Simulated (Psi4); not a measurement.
**BrF (bromine fluoride): wB97M-V/cc-pVTZ**

What is the vertical ionisation energy of BrF (bromine fluoride) at wB97M-V/cc-pVTZ? 

The results are computed with Psi4 1.11.

10 further runs of the same task are left out: 8 that didn't finish, 2 set aside as unsound or not needed.

**What was measured.**

NIST CCCBDB quotes, for the gas: dipole moment 1.42 D.

The results are compared with them further down.

### Step 1. The structure to begin with

The species is BrF (2 atoms), meant as a singlet with charge 0. SMILES: `FBr`. Geometry: relaxed at PBE0-D4/def2-TZVP.

Bond lengths: F1–Br2 1.754 Å.

### Step 2. A single-point energy at wB97M-V/cc-pVTZ

Input file input.inp:

```
memory 2200 MB

molecule {
  0 1
  F      0.000000     0.000000     0.023210
  Br     0.000000     0.000000     1.776730
  units angstrom
  symmetry c1
}

set {
  puream               true
  e_convergence        1e-09
  d_convergence        1e-08
  scf_type             pk
  dft_radial_points    99
  dft_spherical_points 590
}

e_tot = energy('wb97m-v/cc-pVTZ')
print_variables()
```

Command:

```bash
$ psi4 -n 1 input.inp input.out
```

input.out, cut to the lines that bear on the results:

```text
[...]
  Running in c1 symmetry.
[...]
  Nuclear repulsion =   95.060690132447888
[...]
  Multiplicity = 1
[...]
  Nalpha       = 22
  Nbeta        = 22
[...]
    Number of basis functions: 73
[...]
   @RKS iter   1: -2673.67358511231168   -1.55288e+00   1.39029e-02 ADIIS/DIIS
[...]
   @RKS iter  11: -2673.85007801305846    0.00000e+00   1.04423e-09 DIIS
[...]
    Orbital Energies [Eh]
    ---------------------
    Doubly Occupied:
       1A   -483.581824     2A    -62.884299     3A    -56.573605
       4A    -56.567252     5A    -56.567252     6A    -24.930774
       7A     -8.963346     8A     -6.755920     9A     -6.733318
      10A     -6.733318    11A     -2.835845    12A     -2.829552
      13A     -2.829552    14A     -2.811979    15A     -2.811979
      16A     -1.342061    17A     -0.914403    18A     -0.604976
      19A     -0.574509    20A     -0.574509    21A     -0.408036
      22A     -0.408036
[...]
  @RKS Final Energy: -2673.85007801305846
   => Energetics <=
    Nuclear Repulsion Energy =             95.0606901324478883
    One-Electron Energy =               -3909.5898369576379991
    Two-Electron Energy =                1221.2201723128393951
    DFT Exchange-Correlation Energy =     -80.7264116262370095
    Empirical Dispersion Energy =           0.0000000000000000
    VV10 Nonlocal Energy =                  0.1853081255294928
    Total Energy =                      -2673.8500780130584644
[...]
 Multipole Moments:
 ------------------------------------------------------------------------------------
     Multipole            Electronic (a.u.)      Nuclear  (a.u.)        Total (a.u.)
 ------------------------------------------------------------------------------------
 L = 1.  Multiply by 2.5417464519 to convert [e a0] to [Debye]
 Dipole X            :         -0.0000000            0.0000000           -0.0000000
 Dipole Y            :          0.0000000            0.0000000            0.0000000
 Dipole Z            :          2.0902301           -1.5337389            0.5564912
 Magnitude           :                                                    0.5564912
[...]
```

Wall time 1.8 min (1 thread of Intel Xeon at 2.50GHz (Skylake/Cascade Lake), shared host); peak memory 1.6 GiB.

### Step 3. The doublet cation, same level

Input file job.in:

```
memory 2.2 GB

molecule {
  1 2
  F      0.00000000     0.00000000     0.04386054
  Br     0.00000000     0.00000000     3.35753310
  units au
  symmetry c1
  no_reorient
  no_com
}

set {
  reference uks
  puream true
  e_convergence 1e-09
  d_convergence 1e-08
  scf_type pk
  dft_radial_points 99
  dft_spherical_points 590
  maxiter 100
}

E = energy("wb97m-v/cc-pVTZ")
```

Command:

```bash
$ psi4 -n 1 job.in job.out
```

job.out, cut to the lines that bear on the results:

```text
[...]
  Running in c1 symmetry.
[...]
  Nuclear repulsion =   95.060690003722030
[...]
  Multiplicity = 2
[...]
  Nalpha       = 22
  Nbeta        = 21
[...]
    Number of basis functions: 73
[...]
   @UKS iter   1: -2673.27568748732028   -1.15499e+00   1.27396e-02 ADIIS/DIIS
[...]
   @UKS iter  13: -2673.41656684584814   -1.54614e-11   9.81574e-09 DIIS
[...]
   @S^2 Observed:                7.527103284E-01
[...]
    Orbital Energies [Eh]
    ---------------------
    Alpha Occupied:
       1A   -483.978176     2A    -63.276285     3A    -56.965278
       4A    -56.964579     5A    -56.957748     6A    -25.276960
       7A     -9.353955     8A     -7.140442     9A     -7.138066
      10A     -7.116556    11A     -3.226335    12A     -3.225760
      13A     -3.209769    14A     -3.207255    15A     -3.202735
      16A     -1.669886    17A     -1.280715    18A     -0.932297
      19A     -0.911063    20A     -0.891770    21A     -0.780951
      22A     -0.744797
    Alpha Virtual:
      23A     -0.358211    24A      0.046275    25A      0.047004
[...]
  @UKS Final Energy: -2673.41656684584814
   => Energetics <=
    Nuclear Repulsion Energy =             95.0606900037220299
    One-Electron Energy =               -3893.3722980776738041
    Two-Electron Energy =                1205.2388985711104397
    DFT Exchange-Correlation Energy =     -80.5264386058403545
    Empirical Dispersion Energy =           0.0000000000000000
    VV10 Nonlocal Energy =                  0.1825812628334843
    Total Energy =                      -2673.4165668458481377
[...]
 Multipole Moments:
 ------------------------------------------------------------------------------------
     Multipole            Electronic (a.u.)      Nuclear  (a.u.)        Total (a.u.)
 ------------------------------------------------------------------------------------
 L = 1.  Multiply by 2.5417464519 to convert [e a0] to [Debye]
 Dipole X            :         -0.0000000            0.0000000           -0.0000000
 Dipole Y            :          0.0000000            0.0000000            0.0000000
 Dipole Z            :       -114.5185122          117.9084034            3.3898911
 Magnitude           :                                                    3.3898911
[...]
```

Wall time 1.7 min (1 thread of Intel Xeon at 2.50GHz (Skylake/Cascade Lake), shared host); peak memory 1.6 GiB.

### Step 4. Summary of results

Level: wB97M-V/cc-pVTZ.

| quantity | value |
| --- | --- |
| singlet BrF: total energy | -2673.85008 Eh |
| singlet BrF: dipole moment | 1.41 D |
| singlet BrF: HOMO energy | -11.10 eV |
| singlet BrF: LUMO energy | -0.88 eV |
| singlet BrF: HOMO–LUMO gap | 10.22 eV |
| doublet cation: total energy | -2673.41657 Eh |
| doublet cation: HOMO energy (highest over α and β) | -19.90 eV |
| doublet cation: LUMO energy (lowest over α and β) | -12.45 eV |
| doublet cation: ⟨S²⟩ | 0.753 |
| vertical ionisation energy (to the doublet cation) | 11.796 eV |

In words: The vertical ionisation energy comes to 11.80 eV (1138 kJ/mol). The negative HOMO energy of the first species, 11.10 eV, lies 0.69 eV below that difference. At wB97M-V/cc-pVTZ: Experiment gives 1.42 D for the dipole moment (NIST CCCBDB), so the computed value is within 0.01 D.
